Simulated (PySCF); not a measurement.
# SbBr (triplet): changing the method

Starting from one script, swap the method and compare what comes out for SbBr (triplet).

Computed with PySCF 2.14.0. Level: each script names its method and basis.

2 further runs of the same task are left out: 1 for a known fault of the program, 1 that didn't finish.

### Step 1. The system as given

SbBr (triplet): 2 atoms, charge 0, spin multiplicity 3.

Bond lengths: Sb1–Br2 2.356 Å.

### Step 2. The run that the others are compared with

File input.py:

```python
from pyscf import gto, dft

mol = gto.M(
    atom='Sb 0 0 0; Br 0 0 2.356',
    basis='lanl2dz',
    ecp={'Sb': 'lanl2dz', 'Br': 'lanl2dz'},
    charge=0,
    spin=2,
    verbose=4,
)
mf = dft.UKS(mol, xc='m062x')
mf.kernel()
mf.dip_moment()
print('orbital energies (hartree):', [e[max(0, n-3):n+3].round(4) for e, n in zip(mf.mo_energy, mol.nelec)])
```

Started as:

```
$ OMP_NUM_THREADS=1 python input.py
```

The program printed:

```text
PySCF version 2.14.0

[INPUT] verbose = 4
[INPUT] num. atoms = 2
[INPUT] num. electrons = 12
[INPUT] charge = 0
[INPUT] spin (= nelec alpha-beta = 2S) = 2
[INPUT] symmetry False subgroup None
[INPUT] Mole.unit = angstrom
[INPUT] Symbol           X                Y                Z      unit          X                Y                Z       unit  Magmom
[INPUT]  1 Sb     0.000000000000   0.000000000000   0.000000000000 AA    0.000000000000   0.000000000000   0.000000000000 Bohr   0.0
[INPUT]  2 Br     0.000000000000   0.000000000000   2.356000000000 AA    0.000000000000   0.000000000000   4.452194749475 Bohr   0.0

nuclear repulsion = 7.86129133370119
number of shells = 8
number of NR pGTOs = 24
number of NR cGTOs = 16
basis = lanl2dz
ecp = {'Sb': 'lanl2dz', 'Br': 'lanl2dz'}

******** <class 'pyscf.dft.uks.UKS'> ********
method = UKS
initial guess = minao
damping factor = 0
level_shift factor = 0
DIIS = <class 'pyscf.scf.diis.CDIIS'>
diis_start_cycle = 1
diis_space = 8
diis_damp = 0
SCF conv_tol = 1e-09
SCF conv_tol_grad = None
SCF max_cycles = 50
direct_scf = True
direct_scf_tol = 1e-13
number electrons alpha = 7  beta = 5
XC library pyscf.dft.libxc version 7.0.0
    S. Lehtola, C. Steigemann, M. J.T. Oliveira, and M. A.L. Marques.,  SoftwareX 7, 1–5 (2018)
XC functionals = m062x
    Y. Zhao and D. G. Truhlar.,  Theor. Chem. Acc. 120, 215 (2008)
    Y. Zhao and D. G. Truhlar.,  Theor. Chem. Acc. 120, 215 (2008)
radial grids:
    Treutler-Ahlrichs [JCP 102, 346 (1995); DOI:10.1063/1.469408] (M4) radial grids

becke partition: Becke, JCP 88, 2547 (1988); DOI:10.1063/1.454033
pruning grids: <function nwchem_prune>
grids dens level: 3
symmetrized grids: False
atomic radii adjust function: <function treutler_atomic_radii_adjust>
small_rho_cutoff = 0
Set gradient conv threshold to 3.16228e-05
tot grids = 42384
init E= -2.08996381346979
[... the frontier-level lines of each cycle are left out ...]

cycle= 1 E= -18.0984288177431  delta_E=  -16  |g|= 0.623  |ddm|=  3.5
cycle= 2 E= -18.2880258170369  delta_E= -0.19  |g|= 0.42  |ddm|= 1.52
cycle= 3 E= -18.4651626118271  delta_E= -0.177  |g|= 0.0246  |ddm|= 0.697
cycle= 4 E= -18.466690304846  delta_E= -0.00153  |g|= 0.0112  |ddm|= 0.0652
cycle= 5 E= -18.4668835894393  delta_E= -0.000193  |g|= 0.00278  |ddm|= 0.0235
cycle= 6 E= -18.4669129373262  delta_E= -2.93e-05  |g|= 0.00026  |ddm|= 0.013
cycle= 7 E= -18.4669130721216  delta_E= -1.35e-07  |g|= 4.48e-05  |ddm|= 0.000816
cycle= 8 E= -18.4669130776793  delta_E= -5.56e-09  |g|= 1.12e-05  |ddm|= 0.000172
cycle= 9 E= -18.4669130781628  delta_E= -4.83e-10  |g|= 2.36e-06  |ddm|= 5.87e-05
Extra cycle  E= -18.4669130781805  delta_E= -1.78e-11  |g|= 1.05e-06  |ddm|= 8.97e-06
converged SCF energy = -18.4669130781805  <S^2> = 2.0021174  2S+1 = 3.0014113
Dipole moment(X, Y, Z, Debye):  0.00000, -0.00000, -2.05678
orbital energies (hartree): [array([-0.3891, -0.2539, -0.2539, -0.022 ,  0.3032,  0.31  ]), array([-0.373 , -0.3701, -0.3701, -0.0979, -0.0979, -0.0105])]
```

Wall time 3.7 s (1 thread of Arm Neoverse V1, shared host).

Base result: E(SCF) = -18.466913 Eh, 9 cycles, ⟨S²⟩ = 2.002, μ = 2.06 D.

The bond length is a typed value, not an optimised one. The triplet is typed in the script; nothing here shows that it is the ground state.

### Step 3. MP2 (UHF)

Variant 1 changes step after the SCF: none → mp2; SCF type: UKS → UHF; functional: m062x → none (Hartree–Fock).

Edit input.py of step 2 so:

```diff
@@ -1,2 +1,2 @@
-from pyscf import gto, dft
+from pyscf import gto, scf, mp
 
@@ -10,4 +10,5 @@
 )
-mf = dft.UKS(mol, xc='m062x')
+mf = scf.UHF(mol)
 mf.kernel()
+mp.MP2(mf).kernel()
 mf.dip_moment()
```

Started as:

```
$ OMP_NUM_THREADS=1 python input.py
```

The program printed:

```text
[... 20 set-up lines left out, the same as in an earlier log ...]
******** <class 'pyscf.scf.uhf.UHF'> ********
method = UHF
[... 14 set-up lines left out, the same as in an earlier log ...]
init E= -1.42012185180072
[... the frontier-level lines of each cycle are left out ...]

cycle= 1 E= -18.0742497727009  delta_E= -16.7  |g|= 0.492  |ddm|= 3.33
cycle= 2 E= -18.1715994333603  delta_E= -0.0973  |g|= 0.101  |ddm|= 0.616
cycle= 3 E= -18.1821240735176  delta_E= -0.0105  |g|= 0.0261  |ddm|= 0.195
cycle= 4 E= -18.1836756554753  delta_E= -0.00155  |g|= 0.0117  |ddm|= 0.0535
cycle= 5 E= -18.1841507614162  delta_E= -0.000475  |g|= 0.00301  |ddm|= 0.0459
cycle= 6 E= -18.1841789020659  delta_E= -2.81e-05  |g|= 0.000791  |ddm|= 0.0107
cycle= 7 E= -18.1841813493593  delta_E= -2.45e-06  |g|= 0.000381  |ddm|= 0.00334
cycle= 8 E= -18.1841821427901  delta_E= -7.93e-07  |g|= 0.000117  |ddm|= 0.00267
cycle= 9 E= -18.1841822153148  delta_E= -7.25e-08  |g|= 1.7e-05  |ddm|= 0.000966
cycle= 10 E= -18.1841822158625  delta_E= -5.48e-10  |g|= 2.9e-06  |ddm|= 6.4e-05
Extra cycle  E= -18.1841822158765  delta_E= -1.4e-11  |g|= 1.34e-06  |ddm|= 5.4e-06
converged SCF energy = -18.1841822158765  <S^2> = 2.0074433  2S+1 = 3.0049581

******** <class 'pyscf.mp.ump2.UMP2'> ********
nocc = (np.int64(7), np.int64(5)), nmo = (16, 16)
E(UMP2) = -18.2216634366052  E_corr = -0.0374812207286384
E(SCS-UMP2) = -18.2225793202026  E_corr = -0.0383971043260997
E_corr(same-spin) = -0.00759272370953813
E_corr(oppo-spin) = -0.0298884970191003
Dipole moment(X, Y, Z, Debye):  0.00000, -0.00000, -2.68783
orbital energies (hartree): [array([-0.4431, -0.3273, -0.3273,  0.0564,  0.3886,  0.3886]), array([-0.4267, -0.4267, -0.4086,  0.0109,  0.0109,  0.0908])]
```

Wall time 0.92 s (1 thread of Arm Neoverse V1, shared host).

This run: E(SCF) = -18.184182 Eh, 10 cycles, E(MP2) − E(SCF) = -0.03748 Eh, ⟨S²⟩ = 2.007, μ = 2.69 D (of the SCF density).

### Step 4. Revtpss

Variant 2 changes functional: m062x → revtpss.

Edit input.py of step 2 so:

```diff
@@ -10,3 +10,3 @@
 )
-mf = dft.UKS(mol, xc='m062x')
+mf = dft.UKS(mol, xc='revtpss')
 mf.kernel()
```

Started as:

```
$ OMP_NUM_THREADS=1 python input.py
```

The program printed:

```text
[... 37 set-up lines left out, the same as in an earlier log ...]
XC functionals = revtpss
    J. P. Perdew, A. Ruzsinszky, G. I. Csonka, L. A. Constantin, and J. Sun.,  Phys. Rev. Lett. 103, 026403 (2009)
    J. P. Perdew, A. Ruzsinszky, G. I. Csonka, L. A. Constantin, and J. Sun.,  Phys. Rev. Lett. 106, 179902 (2011)
    J. P. Perdew, A. Ruzsinszky, G. I. Csonka, L. A. Constantin, and J. Sun.,  Phys. Rev. Lett. 103, 026403 (2009)
    J. P. Perdew, A. Ruzsinszky, G. I. Csonka, L. A. Constantin, and J. Sun.,  Phys. Rev. Lett. 106, 179902 (2011)
[... 11 set-up lines left out, the same as in an earlier log ...]
init E= -2.36172239300341
[... the frontier-level lines of each cycle are left out ...]

cycle= 1 E= -17.7435823972968  delta_E= -15.4  |g|= 0.842  |ddm|= 3.54
cycle= 2 E= -17.8380489371576  delta_E= -0.0945  |g|= 0.735  |ddm|= 2.36
cycle= 3 E= -18.5382921978359  delta_E= -0.7  |g|= 0.038  |ddm|= 1.48
cycle= 4 E= -18.5398259692609  delta_E= -0.00153  |g|= 0.00708  |ddm|= 0.077
cycle= 5 E= -18.539898282015  delta_E= -7.23e-05  |g|= 0.00368  |ddm|= 0.0232
cycle= 6 E= -18.5399143736458  delta_E= -1.61e-05  |g|= 0.00031  |ddm|= 0.00714
cycle= 7 E= -18.5399145227976  delta_E= -1.49e-07  |g|= 0.000106  |ddm|= 0.00105
cycle= 8 E= -18.5399145403122  delta_E= -1.75e-08  |g|= 1.04e-05  |ddm|= 0.000287
cycle= 9 E= -18.5399145404916  delta_E= -1.79e-10  |g|= 1.02e-06  |ddm|= 2.83e-05
Extra cycle  E= -18.539914540492  delta_E= -3.77e-13  |g|= 1.21e-06  |ddm|= 4.06e-06
converged SCF energy = -18.539914540492  <S^2> = 2.002367  2S+1 = 3.0015776
Dipole moment(X, Y, Z, Debye): -0.00000, -0.00000, -1.65664
orbital energies (hartree): [array([-0.3084, -0.1963, -0.1963, -0.0722,  0.2604,  0.271 ]), array([-0.3074, -0.2921, -0.2921, -0.1297, -0.1297, -0.0471])]
```

It took 2.9 s on 1 thread of Arm Neoverse V1, shared host.

Result: E(SCF) = -18.539915 Eh, 9 cycles, ⟨S²⟩ = 2.002, μ = 1.66 D.

### Step 5. Hf,lyp

Variant 3 changes functional: m062x → hf,lyp.

Edit input.py of step 2 so:

```diff
@@ -10,3 +10,3 @@
 )
-mf = dft.UKS(mol, xc='m062x')
+mf = dft.UKS(mol, xc='hf,lyp')
 mf.kernel()
```

Started as:

```
$ OMP_NUM_THREADS=1 python input.py
```

The program printed:

```text
[... 37 set-up lines left out, the same as in an earlier log ...]
XC functionals = hf,lyp
    C. Lee, W. Yang, and R. G. Parr.,  Phys. Rev. B 37, 785 (1988)
    B. Miehlich, A. Savin, H. Stoll, and H. Preuss.,  Chem. Phys. Lett. 157, 200 (1989)
[... 11 set-up lines left out, the same as in an earlier log ...]
init E= -1.69626063080923
[... the frontier-level lines of each cycle are left out ...]

cycle= 1 E= -18.3527270689061  delta_E= -16.7  |g|= 0.485  |ddm|= 3.34
cycle= 2 E= -18.4461724977499  delta_E= -0.0934  |g|= 0.0916  |ddm|= 0.619
cycle= 3 E= -18.4546012217099  delta_E= -0.00843  |g|= 0.0225  |ddm|= 0.178
cycle= 4 E= -18.4556629540949  delta_E= -0.00106  |g|= 0.00924  |ddm|= 0.0455
cycle= 5 E= -18.4559429126671  delta_E= -0.00028  |g|= 0.00223  |ddm|= 0.0351
cycle= 6 E= -18.4559592023231  delta_E= -1.63e-05  |g|= 0.000407  |ddm|= 0.00826
cycle= 7 E= -18.4559597350092  delta_E= -5.33e-07  |g|= 0.000162  |ddm|= 0.00149
cycle= 8 E= -18.4559598558158  delta_E= -1.21e-07  |g|= 6.54e-05  |ddm|= 0.000883
cycle= 9 E= -18.4559598780071  delta_E= -2.22e-08  |g|= 1.09e-05  |ddm|= 0.000505
cycle= 10 E= -18.4559598783236  delta_E= -3.17e-10  |g|= 2.26e-06  |ddm|= 3.98e-05
Extra cycle  E= -18.4559598783328  delta_E= -9.19e-12  |g|= 1.05e-06  |ddm|= 3.88e-06
converged SCF energy = -18.4559598783328  <S^2> = 2.0047294  2S+1 = 3.0031513
Dipole moment(X, Y, Z, Debye):  0.00000, -0.00000, -2.74980
orbital energies (hartree): [array([-0.4715, -0.3441, -0.3441,  0.0352,  0.3771,  0.3771]), array([-0.4565, -0.4565, -0.4409, -0.0313, -0.0313,  0.0574])]
```

It took 1.6 s on 1 thread of Arm Neoverse V1, shared host.

Result: E(SCF) = -18.455960 Eh, 10 cycles, ⟨S²⟩ = 2.005, μ = 2.75 D.

### Step 6. Tpss

Variant 4 changes functional: m062x → tpss.

Edit input.py of step 2 so:

```diff
@@ -10,3 +10,3 @@
 )
-mf = dft.UKS(mol, xc='m062x')
+mf = dft.UKS(mol, xc='tpss')
 mf.kernel()
```

Started as:

```
$ OMP_NUM_THREADS=1 python input.py
```

The program printed:

```text
[... 37 set-up lines left out, the same as in an earlier log ...]
XC functionals = tpss
    J. Tao, J. P. Perdew, V. N. Staroverov, and G. E. Scuseria.,  Phys. Rev. Lett. 91, 146401 (2003)
    J. P. Perdew, J. Tao, V. N. Staroverov, and G. E. Scuseria.,  J. Chem. Phys. 120, 6898 (2004)
    J. Tao, J. P. Perdew, V. N. Staroverov, and G. E. Scuseria.,  Phys. Rev. Lett. 91, 146401 (2003)
    J. P. Perdew, J. Tao, V. N. Staroverov, and G. E. Scuseria.,  J. Chem. Phys. 120, 6898 (2004)
[... 11 set-up lines left out, the same as in an earlier log ...]
init E= -2.40841724714736
[... the frontier-level lines of each cycle are left out ...]

cycle= 1 E= -17.7581304394182  delta_E= -15.3  |g|= 0.849  |ddm|= 3.54
cycle= 2 E= -17.8516625759791  delta_E= -0.0935  |g|= 0.74  |ddm|= 2.39
cycle= 3 E= -18.5628174095894  delta_E= -0.711  |g|= 0.0291  |ddm|= 1.51
cycle= 4 E= -18.5637199606132  delta_E= -0.000903  |g|= 0.00766  |ddm|= 0.0668
cycle= 5 E= -18.5638108004145  delta_E= -9.08e-05  |g|= 0.00214  |ddm|= 0.0235
cycle= 6 E= -18.5638160383479  delta_E= -5.24e-06  |g|= 0.000144  |ddm|= 0.00441
cycle= 7 E= -18.5638160581706  delta_E= -1.98e-08  |g|= 0.000102  |ddm|= 0.000515
cycle= 8 E= -18.5638160720832  delta_E= -1.39e-08  |g|= 5.63e-06  |ddm|= 0.000211
cycle= 9 E= -18.563816072133  delta_E= -4.98e-11  |g|= 6.44e-07  |ddm|= 1.43e-05
Extra cycle  E= -18.5638160721333  delta_E= -2.63e-13  |g|= 7.85e-07  |ddm|= 2.77e-06
converged SCF energy = -18.5638160721333  <S^2> = 2.0021432  2S+1 = 3.0014285
Dipole moment(X, Y, Z, Debye):  0.00000,  0.00000, -1.65045
orbital energies (hartree): [array([-0.308 , -0.1963, -0.1963, -0.0744,  0.2557,  0.2636]), array([-0.3074, -0.2919, -0.2919, -0.1314, -0.1314, -0.0502])]
```

Wall time 2.1 s (1 thread of Arm Neoverse V1, shared host).

Result: E(SCF) = -18.563816 Eh, 9 cycles, ⟨S²⟩ = 2.002, μ = 1.65 D.

### Step 7. Hse06

Variant 5 changes functional: m062x → hse06.

Edit input.py of step 2 so:

```diff
@@ -10,3 +10,3 @@
 )
-mf = dft.UKS(mol, xc='m062x')
+mf = dft.UKS(mol, xc='hse06')
 mf.kernel()
```

Started as:

```
$ OMP_NUM_THREADS=1 python input.py
```

The program printed:

```text
[... 37 set-up lines left out, the same as in an earlier log ...]
XC functionals = hse06
    J. Heyd, G. E. Scuseria, and M. Ernzerhof.,  J. Chem. Phys. 118, 8207 (2003)
    J. Heyd, G. E. Scuseria, and M. Ernzerhof.,  J. Chem. Phys. 124, 219906 (2006)
    A. V. Krukau, O. A. Vydrov, A. F. Izmaylov, and G. E. Scuseria.,  J. Chem. Phys. 125, 224106 (2006)
[... 11 set-up lines left out, the same as in an earlier log ...]
init E= -2.29794894115178
[... the frontier-level lines of each cycle are left out ...]

cycle= 1 E= -17.9503316840211  delta_E= -15.7  |g|= 0.753  |ddm|= 3.52
cycle= 2 E= -18.0794718739809  delta_E= -0.129  |g|= 0.627  |ddm|= 2.07
cycle= 3 E= -18.5556531231403  delta_E= -0.476  |g|= 0.0196  |ddm|= 1.22
cycle= 4 E= -18.5562890783745  delta_E= -0.000636  |g|= 0.0118  |ddm|= 0.0653
cycle= 5 E= -18.5564710962551  delta_E= -0.000182  |g|= 0.00145  |ddm|= 0.0263
cycle= 6 E= -18.5564756892413  delta_E= -4.59e-06  |g|= 0.000512  |ddm|= 0.00445
cycle= 7 E= -18.5564760548087  delta_E= -3.66e-07  |g|= 6.39e-05  |ddm|= 0.00114
cycle= 8 E= -18.5564760649695  delta_E= -1.02e-08  |g|= 9.99e-06  |ddm|= 0.000247
cycle= 9 E= -18.5564760653106  delta_E= -3.41e-10  |g|= 1.06e-06  |ddm|= 5.56e-05
Extra cycle  E= -18.556476065314  delta_E= -3.33e-12  |g|= 5.78e-07  |ddm|= 4.79e-06
converged SCF energy = -18.556476065314  <S^2> = 2.0021119  2S+1 = 3.0014076
Dipole moment(X, Y, Z, Debye):  0.00000, -0.00000, -1.86876
orbital energies (hartree): [array([-0.3375, -0.2179, -0.2179, -0.0673,  0.2604,  0.2658]), array([-0.3261, -0.3178, -0.3178, -0.1246, -0.1246, -0.0443])]
```

It took 2.2 s on 1 thread of Arm Neoverse V1, shared host.

Result: E(SCF) = -18.556476 Eh, 9 cycles, ⟨S²⟩ = 2.002, μ = 1.87 D.

### Step 8. Comparison

```
      run  E(SCF) (hartree)  from base (eV)  cycles  gap, α spin (eV)  SCF dipole (D)              after the SCF
     base        -18.466913               0       9              6.31            2.06                        n/a
MP2 (UHF)        -18.184182  not comparable      10             10.44            2.69  MP2 correlation -1.020 eV
  revtpss        -18.539915  not comparable       9              3.38            1.66                        n/a
   hf,lyp        -18.455960  not comparable      10             10.32            2.75                        n/a
     tpss        -18.563816  not comparable       9              3.32            1.65                        n/a
    hse06        -18.556476  not comparable       9              4.10            1.87                        n/a
```

Wall time on 1 thread of Arm Neoverse V1, shared host, start-up included: base 3.7 s; MP2 (UHF) 0.92 s; revtpss 2.9 s; hf,lyp 1.6 s; tpss 2.1 s; hse06 2.2 s.

**Reading.** The α-spin gap between the frontier levels is 3.3 eV with tpss (0 % exact exchange) and 6.3 eV with m062x (54 %): exact exchange opens it. A lower total energy from another functional means nothing by itself.
